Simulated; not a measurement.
Geometry optimisation, DFT PBE-D3(BJ), scalar-relativistic, plane waves, PAW.

The input (input.yaml):

```yaml
crystal:
  lattice:
    - [7.708807, 0.0, 0.0]
    - [0.0, 5.45095, 0.0]
    - [0.0, 0.0, 17.781606]
  atoms:
    - { symbol: Ca, position: [0.25, 0.0, 0.1646197] }
    - { symbol: F, position: [0.25, 0.25, 0.0562379] }
    - { symbol: F, position: [0.0, 0.25, 0.1646197] }
    - { symbol: Ca, position: [0.5, 0.5, 0.0562379] }
    - { symbol: F, position: [0.0, 0.75, 0.1646197] }
    - { symbol: F, position: [0.25, 0.75, 0.0562379] }
    - { symbol: Ca, position: [0.0, 0.5, 0.0562379] }
    - { symbol: F, position: [0.5, 0.75, 0.1646197] }
    - { symbol: F, position: [0.75, 0.75, 0.0562379] }
    - { symbol: Ca, position: [0.75, 0.0, 0.1646197] }
    - { symbol: F, position: [0.75, 0.25, 0.0562379] }
    - { symbol: F, position: [0.5, 0.25, 0.1646197] }
    - { symbol: Ca, position: [0.75, 0.0, 0.3813832] }
    - { symbol: F, position: [0.75, 0.25, 0.2730014] }
    - { symbol: F, position: [0.5, 0.25, 0.3813832] }
    - { symbol: Ca, position: [0.0, 0.5, 0.2730014] }
    - { symbol: F, position: [0.5, 0.75, 0.3813832] }
    - { symbol: F, position: [0.75, 0.75, 0.2730014] }
    - { symbol: Ca, position: [0.5, 0.5, 0.2730014] }
    - { symbol: F, position: [1.0, 0.75, 0.3813832] }
    - { symbol: F, position: [0.25, 0.75, 0.2730014] }
    - { symbol: Ca, position: [0.25, 0.0, 0.3813832] }
    - { symbol: F, position: [0.25, 0.25, 0.2730014] }
    - { symbol: F, position: [1.0, 0.25, 0.3813832] }
    - { symbol: B, position: [0.0168184, 0.0076354, 0.4921718] }
    - { symbol: H, position: [-0.1115054, 0.128984, 0.5022103] }
    - { symbol: H, position: [0.006672, -0.2101983, 0.5022103] }
    - { symbol: H, position: [0.1552887, 0.1041205, 0.5022103] }
basis:
  ecutwfc: 420.0
kpoints:
  mp_grid: { grid: [2, 2, 1] }
hamiltonian:
  xc: pbe
  dispersion: d3bj
  pseudopotentials: { kind: paw, paw: { folder: soft_1 } }
scf:
  occupations: { method: gaussian, width: 0.05 }
  lower_state_search: "off"
relax:
  f_tol: 0.03
  max_steps: 60
  adjacent_minimum: "off"
  constraints: [{ sites: [1, 3, 5, 6, 8, 10] }]
```

Command:

```bash
$ dft run input.yaml --threads 2 --pin off --max-ram 5120MiB --backend cpu --events-out ev --progress --plain --runs-dir out
```

Q: Where does it end, and by what steps?

A: It converged. Limits of this set-up: coarse k mesh, thin slab, slab without dipole correction. After 16 steps the energy has fallen by 1.819 eV; B25 moved furthest, 1.32 Å. Joined: F20–B25 (2.42 → 1.53 Å).

```csv
step,energy less start (eV),largest force component (eV/Å),accepted
0,0.0000,1.566,yes
1,-0.4873,0.450,yes
2,-0.5719,0.565,yes
3,-0.5514,0.635,no
4,-0.6301,0.197,yes
5,-0.6724,0.261,yes
6,-0.7528,0.600,yes
7,-0.8995,0.995,yes
8,-1.1148,1.316,yes
9,-1.3648,1.563,yes
10,-1.5700,1.503,yes
11,-1.7072,1.589,yes
12,-1.7992,0.358,yes
13,-1.8106,0.135,yes
14,-1.8133,0.134,yes
15,-1.8183,0.057,yes
16,-1.8191,0.010,yes
```

```xyz
28
Lattice="7.7088 0.0000 0.0000 0.0000 5.4509 0.0000 0.0000 0.0000 17.7816" Properties=species:S:1:pos:R:3
Ca 1.935 0.006 2.843
F 1.927 1.363 1.000
F 0.000 1.364 2.905
Ca 3.854 2.725 1.000
F 0.000 4.055 2.881
F 1.927 4.088 1.000
Ca 0.000 2.725 1.000
F 3.854 4.081 2.946
F 5.782 4.088 1.000
Ca 5.773 0.006 2.843
F 5.782 1.363 1.000
F 3.854 1.391 2.869
Ca 5.716 0.095 6.684
F 5.722 1.411 4.798
F 3.854 1.403 6.839
Ca 0.000 2.684 4.834
F 3.854 4.227 6.745
F 5.866 4.138 4.886
Ca 3.854 2.790 4.934
F 7.706 4.009 6.965
F 1.841 4.137 4.886
Ca 1.992 0.095 6.683
F 1.987 1.411 4.796
F 7.709 1.218 6.609
B -0.002 -1.249 8.484
H -1.006 -0.578 8.749
H -0.010 -2.330 9.020
H 1.012 -0.592 8.750
```

Run time: 2 min on 2 threads of Arm Neoverse V2 (shared host), peak memory 1.3 GiB.
